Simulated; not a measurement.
# Ga: under pressure, part 3 of 4

The task, for Ga: put it under pressure.

DFT LDA, scalar-relativistic, plane waves, PAW. The steps go on from the part before.

## 5. The cell under 10 GPa

What is minimised here is the enthalpy; the energy can go up as the cell is squeezed.

Input file input.yaml:

```yaml
crystal:
  lattice:
    - [1.3360090228, -3.8679542834, -0.0201786259]
    - [1.3360090228, 3.8679542834, -0.0201786259]
    - [-0.1621626168, 0.0, 3.2222636228]
  atoms:
    - { symbol: Ga, position: [0.8664853072, 0.1335146928, 0.25] }
    - { symbol: Ga, position: [0.1335146928, 0.8664853072, 0.75] }
basis:
  ecutwfc: 420
kpoints:
  mp_grid: { grid: [16, 16, 12] }
hamiltonian:
  xc: lda
scf:
  occupations: { method: fermi_dirac, width: 0.15 }
output:
  forces: true
  stress: true
  eigenvalues: true
relax:
  adjacent_minimum: "off"
  f_tol: 0.001
  max_steps: 60
  cell: { stress_tol: 0.02, p_target: 10.0 }
```

Command:

```bash
> dft run input.yaml --threads 1 --pin off --max-ram 3072MiB --backend cpu --events-out ev --progress --plain --runs-dir out
```

What it wrote:

```text
Warning: RAYON_NUM_THREADS=1 ignored (pool sized by the plan → 1); use --threads N
Engine: dft, aarch64-unknown-linux-gnu
Pseudopotentials: kind: paw
Pseudopotential: Ga, paw, valence charge 13, recommended cutoff 420 eV (normal), Ga.paw
Functional definition: SPW92
  exchange = slater_x
  correlation = pw_c
Crystal: 2 atoms, lattice volume = 33.278 Å³
Basis set: ecut = 420 eV, 659 PW (Γ)
Bands: 17, of which v1, the nominal top of the filled ones, is band 13 counted from 1 (12 counted from 0)
Symmetry: 4 space group operations
Space group: C2/c (ITA 15), of the structure as read, at distance tolerance 3.2e-5 Å
k-points: 826 of 3072
Non-local potential: Ga, projectors of the file, l = 0: 2, l = 1: 2, l = 2: 3, l = 3: 1
PAW form: soft (Blöchl's): semilocal exchange-correlation on the pseudo side does not see the compensation charge
PAW frozen core: Ga, regenerated for the run's functional, and the local potential with it (the file was generated under x = pbe(κ = 0.804, μ = 0.2195149727645171), c = pbe(β = 0.06672455060314922))
PAW one-centre angular grid: Ga, 590 points (default); XC on 64 Gauss nodes
Initial density: superposition of atomic densities (neutral atoms: chi_scale 0, normalization atom), corrected by the library's trained network
Initial wavefunctions: pseudopotential atomic-orbital guess
Functional: x = slater, c = lda
SCF iter   1: F=—  HF=-7413.929135 eV  |F-HF|=—  |Δ(HF+E_count)|=         —  Δρ=6.58e-3  dr2=5.13e-3  ethr=1.77e-3  ⟨swp⟩=5.0  Hψ=63101  notcnv=0
preconditioner: auto → Kerker (q_TF=auto, 2.618 Å⁻¹)  [metal: Δε(μ)=0.006 eV  Ē_g=17.801 eV  σ=0.150 eV  W_gap=0.01  n_scr=12 (ndim 8)  ℏωp=32.8 eV  f_vac=0.000  D(μ)=0.62/eV (n_scr^D=2)]
SCF iter   2: F=—  HF=-7413.927050 eV  |F-HF|=—  |Δ(HF+E_count)|=   2.09e-3  Δρ=3.51e-3  dr2=1.86e-3  ethr=1.97e-5  ⟨swp⟩=2.4  Hψ=30055  notcnv=0
SCF iter   3: F=—  HF=-7413.926660 eV  |F-HF|=—  |Δ(HF+E_count)|=   3.90e-4  Δρ=1.03e-3  dr2=1.86e-4  ethr=7.17e-6  ⟨swp⟩=1.0  Hψ=14130  notcnv=0
SCF iter   4: F=—  HF=-7413.926574 eV  |F-HF|=—  |Δ(HF+E_count)|=   8.55e-5  Δρ=3.60e-4  dr2=3.19e-5  ethr=7.14e-7  ⟨swp⟩=2.0  Hψ=22419  notcnv=0
SCF iter   5: F=—  HF=-7413.926570 eV  |F-HF|=—  |Δ(HF+E_count)|=   4.20e-6  Δρ=2.71e-4  dr2=9.26e-6  ethr=1.23e-7  ⟨swp⟩=2.0  Hψ=24837  notcnv=0
SCF iter   6: F=—  HF=-7413.926564 eV  |F-HF|=—  |Δ(HF+E_count)|=   6.02e-6  Δρ=1.22e-4  dr2=1.93e-6  ethr=3.56e-8  ⟨swp⟩=2.0  Hψ=22301  notcnv=0
SCF iter   7: F=—  HF=-7413.926563 eV  |F-HF|=—  |Δ(HF+E_count)|=   9.42e-7  Δρ=3.32e-5  dr2=1.67e-7  ethr=7.41e-9  ⟨swp⟩=2.0  Hψ=22301  notcnv=0
SCF iter   8: F=-7413.926563 eV  HF=-7413.926563 eV  |F-HF|=3.87e-9  |Δ(HF+E_count)|=   1.11e-7  Δρ=3.17e-6  dr2=1.66e-9  ethr=3.85e-10  ⟨swp⟩=4.6  Hψ=53068  notcnv=0
SCF 1 converged in 8 iterations: F = -7413.926563 eV  dr2 = 1.66e-9
relax step   1: F+E_penalty+E_count = -7413.92656311 eV  Δ(F+E_penalty+E_count) = +0.000e0 eV  max|allowed force component| = 3.527e-4 eV/Å  Δτ_max = 0.0000 Å  P = +3.002 GPa  Ω = 33.278 Å³  (8 SCF iters, dr2 threshold 1.00e-7 eV, accepted)
Crystal: 2 atoms, lattice volume = 30.554 Å³
Basis set: ecut = 420 eV, 609 PW (Γ)
Initial density: handed on by an earlier stage of this run
Initial wavefunctions: those handed on with the density
iter 1 solved again at ethr=1.46e-5 eV; its pass at ethr=3.10e-3 eV (dr2=3.79e-3 eV) is discarded
SCF iter   1: F=—  HF=-7413.810821 eV  |F-HF|=—  |Δ(HF+E_count)|=         —  Δρ=4.07e-3  dr2=4.07e-3  ethr=1.46e-5  ⟨swp⟩=2.0  Hψ=89610  notcnv=0
preconditioner: auto → Kerker (q_TF=auto, 2.656 Å⁻¹)  [metal: Δε(μ)=0.009 eV  Ē_g=18.233 eV  σ=0.150 eV  W_gap=0.01  n_scr=12 (ndim 8)  ℏωp=34.3 eV  f_vac=0.000  D(μ)=0.58/eV (n_scr^D=2)]
SCF iter   2: F=—  HF=-7413.809545 eV  |F-HF|=—  |Δ(HF+E_count)|=   1.28e-3  Δρ=2.22e-3  dr2=1.16e-3  ethr=1.46e-5  ⟨swp⟩=2.1  Hψ=24341  notcnv=0
SCF iter   3: F=—  HF=-7413.809134 eV  |F-HF|=—  |Δ(HF+E_count)|=   4.12e-4  Δρ=9.62e-4  dr2=2.42e-4  ethr=4.48e-6  ⟨swp⟩=2.0  Hψ=22302  notcnv=0
SCF iter   4: F=—  HF=-7413.809019 eV  |F-HF|=—  |Δ(HF+E_count)|=   1.15e-4  Δρ=3.29e-4  dr2=1.12e-5  ethr=9.33e-7  ⟨swp⟩=2.0  Hψ=24746  notcnv=0
SCF iter   5: F=—  HF=-7413.809024 eV  |F-HF|=—  |Δ(HF+E_count)|=   5.27e-6  Δρ=2.98e-5  dr2=1.98e-7  ethr=7.69e-10  ⟨swp⟩=4.1  Hψ=75331  notcnv=0
SCF iter   6: F=-7413.809024 eV  HF=-7413.809024 eV  |F-HF|=1.15e-8  |Δ(HF+E_count)|=   1.79e-7  Δρ=8.39e-6  dr2=2.72e-8  ethr=7.61e-10  ⟨swp⟩=4.1  Hψ=50680  notcnv=0
SCF 2 converged in 6 iterations: F = -7413.809024 eV  dr2 = 2.72e-8
relax step   2: F+E_penalty+E_count = -7413.80902441 eV  Δ(F+E_penalty+E_count) = +1.175e-1 eV  max|allowed force component| = 6.889e-2 eV/Å  Δτ_max = 0.0033 Å  P = +11.441 GPa  Ω = 30.554 Å³  energy of the carried Pulay correction = +5.568e-4 eV  (6 SCF iters, dr2 threshold 2.00e-7 eV, accepted)
Crystal: 2 atoms, lattice volume = 31.005 Å³
Basis set: ecut = 420 eV, 613 PW (Γ)
iter 1 solved again at ethr=6.73e-7 eV; its pass at ethr=3.10e-3 eV (dr2=1.75e-4 eV) is discarded
SCF iter   1: F=—  HF=-7413.839591 eV  |F-HF|=—  |Δ(HF+E_count)|=         —  Δρ=8.02e-4  dr2=1.66e-4  ethr=6.73e-7  ⟨swp⟩=2.3  Hψ=85186  notcnv=0
preconditioner: auto → Kerker (q_TF=auto, 2.649 Å⁻¹)  [metal: Δε(μ)=0.004 eV  Ē_g=18.238 eV  σ=0.150 eV  W_gap=0.01  n_scr=12 (ndim 8)  ℏωp=34.0 eV  f_vac=0.000  D(μ)=0.58/eV (n_scr^D=2)]
SCF iter   2: F=—  HF=-7413.839545 eV  |F-HF|=—  |Δ(HF+E_count)|=   4.61e-5  Δρ=4.52e-4  dr2=5.66e-5  ethr=6.39e-7  ⟨swp⟩=2.0  Hψ=23276  notcnv=0
SCF iter   3: F=—  HF=-7413.839529 eV  |F-HF|=—  |Δ(HF+E_count)|=   1.60e-5  Δρ=1.78e-4  dr2=9.74e-6  ethr=2.18e-7  ⟨swp⟩=2.0  Hψ=22428  notcnv=0
SCF iter   4: F=—  HF=-7413.839523 eV  |F-HF|=—  |Δ(HF+E_count)|=   6.03e-6  Δρ=7.00e-5  dr2=8.67e-7  ethr=3.75e-8  ⟨swp⟩=2.0  Hψ=24790  notcnv=0
SCF iter   5: F=-7413.839523 eV  HF=-7413.839523 eV  |F-HF|=1.49e-8  |Δ(HF+E_count)|=   6.67e-8  Δρ=8.58e-6  dr2=3.93e-8  ethr=7.69e-10  ⟨swp⟩=5.5  Hψ=64342  notcnv=0
SCF 3 converged in 5 iterations: F = -7413.839523 eV  dr2 = 3.93e-8
relax step   3: F+E_penalty+E_count = -7413.83952308 eV  Δ(F+E_penalty+E_count) = -3.050e-2 eV  max|allowed force component| = 1.334e-2 eV/Å  Δτ_max = 0.0040 Å  P = +9.761 GPa  Ω = 31.005 Å³  energy of the carried Pulay correction = +4.618e-4 eV  (5 SCF iters, dr2 threshold 2.00e-7 eV, accepted)
Crystal: 2 atoms, lattice volume = 30.941 Å³
Basis set: ecut = 420 eV, 617 PW (Γ)
iter 1 solved again at ethr=5.92e-8 eV; its pass at ethr=3.10e-3 eV (dr2=1.54e-5 eV) is discarded
SCF iter   1: F=—  HF=-7413.835710 eV  |F-HF|=—  |Δ(HF+E_count)|=         —  Δρ=2.55e-4  dr2=1.69e-5  ethr=5.92e-8  ⟨swp⟩=3.0  Hψ=84758  notcnv=0
preconditioner: auto → Kerker (q_TF=auto, 2.650 Å⁻¹)  [metal: Δε(μ)=0.005 eV  Ē_g=18.236 eV  σ=0.150 eV  W_gap=0.01  n_scr=12 (ndim 8)  ℏωp=34.0 eV  f_vac=0.000  D(μ)=0.57/eV (n_scr^D=2)]
SCF iter   2: F=—  HF=-7413.835707 eV  |F-HF|=—  |Δ(HF+E_count)|=   3.20e-6  Δρ=1.53e-4  dr2=6.97e-6  ethr=5.92e-8  ⟨swp⟩=1.1  Hψ=15147  notcnv=0
SCF iter   3: F=—  HF=-7413.835706 eV  |F-HF|=—  |Δ(HF+E_count)|=   1.54e-6  Δρ=4.85e-5  dr2=8.00e-7  ethr=2.68e-8  ⟨swp⟩=2.8  Hψ=26569  notcnv=0
SCF iter   4: F=-7413.835705 eV  HF=-7413.835705 eV  |F-HF|=3.44e-8  |Δ(HF+E_count)|=   6.29e-7  Δρ=2.16e-5  dr2=9.98e-8  ethr=7.69e-10  ⟨swp⟩=6.0  Hψ=71830  notcnv=0
SCF 4 converged in 4 iterations: F = -7413.835705 eV  dr2 = 9.98e-8
relax step   4: F+E_penalty+E_count = -7413.83570501 eV  Δ(F+E_penalty+E_count) = +3.818e-3 eV  max|allowed force component| = 5.914e-3 eV/Å  Δτ_max = 0.0018 Å  P = +10.001 GPa  Ω = 30.941 Å³  energy of the carried Pulay correction = +4.751e-4 eV  (4 SCF iters, dr2 threshold 2.00e-7 eV, accepted)
iter 1 solved again at ethr=3.36e-9 eV; its pass at ethr=3.10e-3 eV (dr2=8.74e-7 eV) is discarded
SCF iter   1: F=—  HF=-7413.835672 eV  |F-HF|=—  |Δ(HF+E_count)|=         —  Δρ=6.48e-5  dr2=9.87e-7  ethr=3.36e-9  ⟨swp⟩=2.3  Hψ=78859  notcnv=0
preconditioner: auto → Kerker (q_TF=auto, 2.650 Å⁻¹)  [metal: Δε(μ)=0.014 eV  Ē_g=18.238 eV  σ=0.150 eV  W_gap=0.02  n_scr=12 (ndim 8)  ℏωp=34.0 eV  f_vac=0.000  D(μ)=0.57/eV (n_scr^D=2)]
SCF iter   2: F=—  HF=-7413.835672 eV  |F-HF|=—  |Δ(HF+E_count)|=   1.70e-7  Δρ=3.83e-5  dr2=4.13e-7  ethr=3.36e-9  ⟨swp⟩=1.0  Hψ=14042  notcnv=0
SCF iter   3: F=—  HF=-7413.835672 eV  |F-HF|=—  |Δ(HF+E_count)|=   1.13e-7  Δρ=7.99e-6  dr2=1.64e-8  ethr=1.59e-9  ⟨swp⟩=3.0  Hψ=25133  notcnv=0
SCF iter   4: F=-7413.835672 eV  HF=-7413.835672 eV  |F-HF|=1.85e-9  |Δ(HF+E_count)|=   1.43e-8  Δρ=4.24e-6  dr2=3.97e-9  ethr=3.77e-11  ⟨swp⟩=4.8  Hψ=53792  notcnv=0
SCF 5 converged in 4 iterations: F = -7413.835672 eV  dr2 = 3.97e-9
relax step   5: F+E_penalty+E_count = -7413.83567157 eV  Δ(F+E_penalty+E_count) = +3.344e-5 eV  max|allowed force component| = 2.688e-4 eV/Å  Δτ_max = 0.0006 Å  P = +10.003 GPa  Ω = 30.941 Å³  energy of the carried Pulay correction = +4.752e-4 eV  (4 SCF iters, dr2 threshold 9.80e-9 eV, accepted)
iter 1 solved again at ethr=5.13e-10 eV; its pass at ethr=3.10e-3 eV (dr2=1.33e-7 eV) is discarded
SCF iter   1: F=—  HF=-7413.835685 eV  |F-HF|=—  |Δ(HF+E_count)|=         —  Δρ=2.07e-5  dr2=1.51e-7  ethr=5.13e-10  ⟨swp⟩=3.0  Hψ=82216  notcnv=0
preconditioner: auto → Kerker (q_TF=auto, 2.650 Å⁻¹)  [metal: Δε(μ)=0.008 eV  Ē_g=18.238 eV  σ=0.150 eV  W_gap=0.01  n_scr=12 (ndim 8)  ℏωp=34.0 eV  f_vac=0.000  D(μ)=0.57/eV (n_scr^D=2)]
SCF iter   2: F=—  HF=-7413.835685 eV  |F-HF|=—  |Δ(HF+E_count)|=   2.53e-8  Δρ=1.37e-5  dr2=6.91e-8  ethr=5.13e-10  ⟨swp⟩=1.0  Hψ=14042  notcnv=0
SCF iter   3: F=-7413.835685 eV  HF=-7413.835685 eV  |F-HF|=3.24e-10  |Δ(HF+E_count)|=   2.05e-8  Δρ=1.53e-6  dr2=4.64e-10  ethr=4.03e-12  ⟨swp⟩=4.0  Hψ=62523  notcnv=0
SCF 6 converged in 3 iterations: F = -7413.835685 eV  dr2 = 4.64e-10
relax step   6: F+E_penalty+E_count = -7413.83568500 eV  Δ(F+E_penalty+E_count) = -1.343e-5 eV  max|allowed force component| = 3.114e-4 eV/Å  Δτ_max = 0.0000 Å  P = +10.000 GPa  Ω = 30.941 Å³  energy of the carried Pulay correction = +4.751e-4 eV  (3 SCF iters, dr2 threshold 1.05e-9 eV, accepted)
Initial wavefunctions: pseudopotential atomic-orbital guess (no wavefunctions were taken with the density)
iter 1 solved again at ethr=1.35e-7 eV; its pass at ethr=3.10e-3 eV (dr2=3.51e-5 eV) is discarded
SCF iter   1: F=—  HF=-7413.835198 eV  |F-HF|=—  |Δ(HF+E_count)|=         —  Δρ=7.61e-5  dr2=6.32e-7  ethr=1.35e-7  ⟨swp⟩=2.8  Hψ=95270  notcnv=0
SCF iter   2: F=—  HF=-7413.835198 eV  |F-HF|=—  |Δ(HF+E_count)|=   3.54e-7  Δρ=8.33e-5  dr2=9.92e-7  ethr=2.43e-9  ⟨swp⟩=2.0  Hψ=23840  notcnv=0
SCF iter   3: F=—  HF=-7413.835198 eV  |F-HF|=—  |Δ(HF+E_count)|=   1.07e-7  Δρ=2.31e-5  dr2=8.69e-8  ethr=2.43e-9  ⟨swp⟩=2.0  Hψ=22453  notcnv=0
SCF iter   4: F=—  HF=-7413.835198 eV  |F-HF|=—  |Δ(HF+E_count)|=   1.31e-7  Δρ=4.72e-6  dr2=5.60e-9  ethr=3.34e-10  ⟨swp⟩=2.0  Hψ=23778  notcnv=0
SCF iter   5: F=—  HF=-7413.835198 eV  |F-HF|=—  |Δ(HF+E_count)|=   9.28e-9  Δρ=8.93e-7  dr2=2.12e-10  ethr=2.15e-11  ⟨swp⟩=2.0  Hψ=24823  notcnv=0
SCF iter   6: F=—  HF=-7413.835198 eV  |F-HF|=—  |Δ(HF+E_count)|=  4.91e-11  Δρ=1.73e-7  dr2=1.14e-11  ethr=1.00e-12  ⟨swp⟩=2.3  Hψ=24917  notcnv=0
SCF iter   7: F=-7413.835198 eV  HF=-7413.835198 eV  |F-HF|=1.82e-12  |Δ(HF+E_count)|=  2.73e-12  Δρ=3.45e-8  dr2=3.40e-13  ethr=1.00e-12  ⟨swp⟩=4.8  Hψ=52438  notcnv=0
SCF 7 converged in 7 iterations: F = -7413.835198 eV  dr2 = 3.40e-13
relax step   7: F+E_penalty+E_count = -7413.83519781 eV  Δ(F+E_penalty+E_count) = +4.872e-4 eV  max|allowed force component| = 3.858e-4 eV/Å  Δτ_max = 0.0000 Å  P = +10.001 GPa  Ω = 30.941 Å³  stress off target by 4.95e-3 GPa  SCF on the basis re-selected at this cell (its energy is not comparable with the rows above)  (7 SCF iters)
basis re-selected at this cell: Δ(F+E_penalty+E_count) = +4.872e-4 eV, ΔP = +0.001 GPa vs the last step (what re-selecting the basis moved, of the pressure what is left beyond the Pulay correction that the steps carried, after the strain that the cell walked since its last selection, with what the two solves' SCF thresholds leave and, on support functions, any second-order correction that the steps lacked; it is no measure of the basis error at this ecutwfc). The dense FFT grid was sized anew with the basis: this SCF ran on 27×27×24 points, the steps before it on 30×30×24, so part of this shift can come from that change (see relax.cell in the input reference). This SCF's stress stands 4.95e-3 GPa from its target on what of the cell is left free (relax.cell.stress_tol is 2.00e-2 GPa) and its largest allowed force component is 3.86e-4 eV/Å (relax.f_tol is 1.00e-3 eV/Å): within both
SCF converged after 7 iterations
Free energy (F): -7413.835198 eV
Harris-Foulkes:  -7413.835198 eV  (|F-HF|=1.82e-12)
Internal energy: -7413.792282 eV  (E = F + TS)
E sigma→0 (E₀):  -7413.813740 eV
Entropy (-TS):   -0.042916 eV (-21.458 meV/atom)
Fermi energy:    12.290843 eV
--- Per-component energies (eV) ---
  E_band       = -16.349377
  E_kinetic    = 235.756994
  E_local      = -3333.597994  (includes V_loc(G=0)·N_el)
  E_nonlocal   = 848.684240
  E_hartree    = 1585.465109
  E_xc         = -141.217954
  E_vxc        = -121.543692  (∫ρ·V_xc dr)
  E_paw        = -3819.143218  (= ΣΔE_a)
  E_vpaw       = -816.578879  (= ΣTr[D̂ρ^β])
  E_aug_tail   = -0.000258  (compensation charges beyond the density's cutoff)
  E_ewald      = -2793.196159
  E_core_change = 3.456960  (= ΣΔE_core)
  E_smearing   = -0.042916  (= −TS)
  E_closure    = 0.000000  (closes the sum)
  Σ components = -7413.835198   (vs F -7413.835198, Δ=0.00e0)
--- Forces (eV/Å), atoms counted from 1 ---
  atom   1  Ga     0.00000000     0.00038585     0.00000000
  atom   2  Ga     0.00000000    -0.00038585    -0.00000000
  max |Σ_I F_I| component: 0.00e0 eV/Å
--- Stress (GPa, compression-positive) ---
       10.001444       0.000000      -0.002721
        0.000000       9.998971       0.000000
       -0.002721       0.000000      10.002831
  P = ⅓ Tr σ = 10.0011 GPa (100.011 kbar)
--- Band table (eV; the first three rows and the last of 826) ---
  k-point 0: bands = ["-3.3409", "-3.3196", "-3.2681", "-3.2478", "-2.8278", "-2.8203", "-2.7640", "-2.7489", "-2.7409", "-2.5424", "-0.5179", "9.5663", "11.0244", "14.0273", "18.2369", "23.0779", "23.9240"]
  k-point 1: bands = ["-3.3432", "-3.3155", "-3.2484", "-3.2438", "-2.8451", "-2.8426", "-2.7484", "-2.7390", "-2.7331", "-2.5606", "-0.4068", "9.7009", "10.8956", "13.1561", "19.5125", "23.0345", "23.0810"]
  k-point 2: bands = ["-3.3588", "-3.2725", "-3.2515", "-3.1961", "-2.8792", "-2.8775", "-2.7568", "-2.7113", "-2.7048", "-2.6095", "-0.0718", "9.9944", "10.1001", "12.3963", "21.1280", "21.2981", "22.0027"]
  k-point 825: bands = ["-3.2505", "-3.2505", "-3.1921", "-3.1921", "-2.8532", "-2.8532", "-2.7869", "-2.7869", "-2.7519", "-2.7519", "5.8055", "5.8055", "6.9914", "6.9914", "24.2623", "24.2623", "25.7124"]
--- Relaxed structure (6 steps of the walk, 6 accepted, 1 SCFs on fresh bases) ---
  F+E_penalty+E_count = -7413.83519781 eV   max|allowed force component| = 3.858e-4 eV/Å   (the final SCF, on the basis selected at the relaxed cell)
  cell:  # Å, volume = 30.9410 Å³
    - [1.304829334197613, -3.8012605240777013, -0.02281771212719812]
    - [1.304829334197613, 3.8012605240777013, -0.022817712127198173]
    - [-0.1662581141944957, -2.2271664143165556e-17, 3.1219609644639186]
  atoms:
    - { symbol: Ga, position: [0.866732099159719, 0.1332679008402808, 0.25] }
    - { symbol: Ga, position: [0.13326790084028103, 0.8667320991597193, 0.7500000000000003] }
```

Run time: 3.6 min. Hardware: 1 thread of Arm Neoverse V1, shared host; peak memory 0.68 GiB.

Step by step:

```csv
step,E - E(step 1) (eV/cell),largest force component (eV/Å),pressure (GPa),volume (Å³)
1,0.0000,0.0004,3.00,33.28
2,0.1175,0.0689,11.44,30.55
3,0.0870,0.0133,9.76,31.00
4,0.0909,0.0059,10.00,30.94
5,0.0909,0.0003,10.00,30.94
6,0.0909,0.0003,10.00,30.94
7,0.0914,0.0004,10.00,30.94
```

Step 1 is the start. Step 7 repeats the geometry before it on a plane-wave basis chosen anew for that cell, so its energy need not be comparable with the rows above.

Lengths and angles in the start's conventional setting:

«Before» is this run's own start.

|  | before | after | change |
| --- | --- | --- | --- |
| a (Å) | 2.672 | 2.610 | -2.3 % |
| b (Å) | 7.736 | 7.603 | -1.7 % |
| c (Å) | 3.226 | 3.126 | -3.1 % |
| β (°) | 93.75 | 94.05 | +0.3 % |
| volume (Å³/atom) | 16.64 | 15.47 | -7.0 % |
| shortest distance (Å) | 2.621 | 2.559 | -2.4 % |
| space group (0.01 Å) | C2/c | C2/c | same |

Forces and stress were held to the start's 4 operations: a distortion of lower symmetry was not tested.

## 6. Phonons at Γ at 10 GPa

Input file input.yaml:

```yaml
crystal:
  lattice:
    - [1.3048293342, -3.8012605241, -0.0228177121]
    - [1.3048293342, 3.8012605241, -0.0228177121]
    - [-0.1662581142, 0.0, 3.1219609645]
  atoms:
    - { symbol: Ga, position: [0.8667320992, 0.1332679008, 0.25] }
    - { symbol: Ga, position: [0.1332679008, 0.8667320992, 0.75] }
basis:
  ecutwfc: 420
kpoints:
  mp_grid: { grid: [16, 16, 12] }
hamiltonian:
  xc: lda
scf:
  occupations: { method: fermi_dirac, width: 0.15 }
output:
  eigenvalues: true
phonons:
  method: dfpt
  eigenvectors: true
```

Command:

```bash
> dft run input.yaml --threads 1 --pin off --max-ram 3072MiB --backend cpu --events-out ev --progress --plain --runs-dir out
```

What it wrote (excerpt; [...] marks lines left out):

```text
Warning: RAYON_NUM_THREADS=1 ignored (pool sized by the plan → 1); use --threads N
zone centre: on kpoints.mp_grid the ground state, and the responses unless they are solved on pairs of k-points, stand on 826 of the mesh's 3072 k-points, reduced under 2 symmetry operations, with k and −k counted as one. Each operation leaves every solved displacement unchanged or reverses it
[...]
[... 1 set-up line as earlier in the session ...]
[...]
--- Phonons (Γ-DFPT): 3 representative perturbations + reference, on 826 of 3072 k-points (Σ response iterations 10) ---
  k mesh reduced under 2 symmetry operations, with k and −k counted as one. Each operation leaves every solved displacement unchanged or reverses it
  ASR residual: 3.790e-5 → 0.000e0 eV/Å²; symmetrization residual: 1.772e-6 eV/Å²
  ASR residual per site (eV/Å²): 3.79e-5 3.79e-5
  Γ frequencies (cm⁻¹): 0.00 0.00 0.00 61.87 155.91 241.98
  non-analytic LO–TO correction: not included (Born effective charges unavailable; polar crystals: no LO–TO splitting at Γ)
```

Run time: 3.5 min. Hardware: 1 thread of Arm Neoverse V1, shared host; peak memory 1.6 GiB.

The optical modes at Γ, the three translations left out (i: imaginary):

```tsv
cm⁻¹	meV	modes
62	7.7	1
156	19.3	1
242	30.0	1
```

(Continued in part 4 of 4.)
